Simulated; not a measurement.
## NbVC2: single point with PBEsol

The system is NbVC2.

```
Nb V C
1.0
     1.54323    0.89099    5.00750
    -1.54323    0.89099    5.00750
     0.00000   -1.78197    5.00750
Nb V C
1 1 2
Direct
  0.00000 0.00000 0.00000
  0.50000 0.50000 0.50000
  0.24443 0.24443 0.24443
  0.75557 0.75557 0.75557
```

The cell comes from a database or a generator and needn't be the stable form of this composition.

```
Program             : unnamed code
Task                : single point
Functional          : PBEsol
Potentials or basis : built-in PAW
Cutoff              : 420 eV (not typed: the program's choice for these potentials)
k mesh              : 10 × 10 × 10
Occupations         : fermi-dirac, width 0.05 eV
Spin                : collinear spin, ferromagnetic start
Starting moments    : [0.0, 2.0, 0.0, 0.0] μB
```

The pressure is -12.5 GPa. The largest force is 0.184 eV/Å, the band gap on the k mesh is none (metal or under the smearing width) and the net moment is 0.00 μB per cell. The absolute moment is 0.00 μB per cell.

Forces in eV/Å, atoms in the order of the input:
```
Nb   0.000  0.000  0.000
V    0.000  0.000  0.000
C    0.000  0.000  0.184
C    0.000  0.000 -0.184
```

Stress tensor (GPa, compression positive):
```
-12.15   0.00   0.00
  0.00 -12.15   0.00
  0.00   0.00 -13.21
```

Levels at points of the mesh, in eV from the Fermi level:
Spin up:
```csv
k point,band 15,band 16,band 17,band 18,band 19,band 20
"(0.00, 0.00, 0.00)",-1.15,-1.10,0.08,0.08,0.36,0.36
"(0.00, 0.00, -0.50)",-3.66,-3.20,-0.17,-0.01,0.92,1.55
"(0.00, -0.50, -0.50)",-3.65,-1.24,-1.11,0.81,1.14,1.43
"(-0.50, -0.50, -0.50)",-3.37,-3.37,-0.18,-0.18,0.50,0.50
```
Spin down:
| k point | band 13 | band 14 | band 15 | band 16 | band 17 | band 18 | band 19 | band 20 | band 21 | band 22 |
| --- | --- | --- | --- | --- | --- | --- | --- | --- | --- | --- |
| (0.00, 0.00, 0.00) | -4.65 | -1.15 | -1.15 | -1.10 | 0.08 | 0.08 | 0.36 | 0.36 | 0.47 | 1.65 |
| (0.00, 0.00, -0.50) | -4.95 | -3.66 | -3.66 | -3.20 | -0.17 | -0.01 | 0.92 | 1.55 | 3.04 | 3.92 |
| (0.00, -0.50, -0.50) | -4.54 | -4.28 | -3.65 | -1.24 | -1.11 | 0.81 | 1.14 | 1.43 | 1.97 | 3.13 |
| (-0.50, -0.50, -0.50) | -3.41 | -3.41 | -3.37 | -3.37 | -0.18 | -0.18 | 0.50 | 0.50 | 0.97 | 1.78 |

It took 9.8 s on 2 threads of Arm Neoverse V1, with other jobs on the host, peak memory 0.47 GiB.

Caveat: the PAW data sets come from PBE, with cores solved anew for the run's functional, which leaves a small shift of forces and pressure; the starting moments weren't kept.
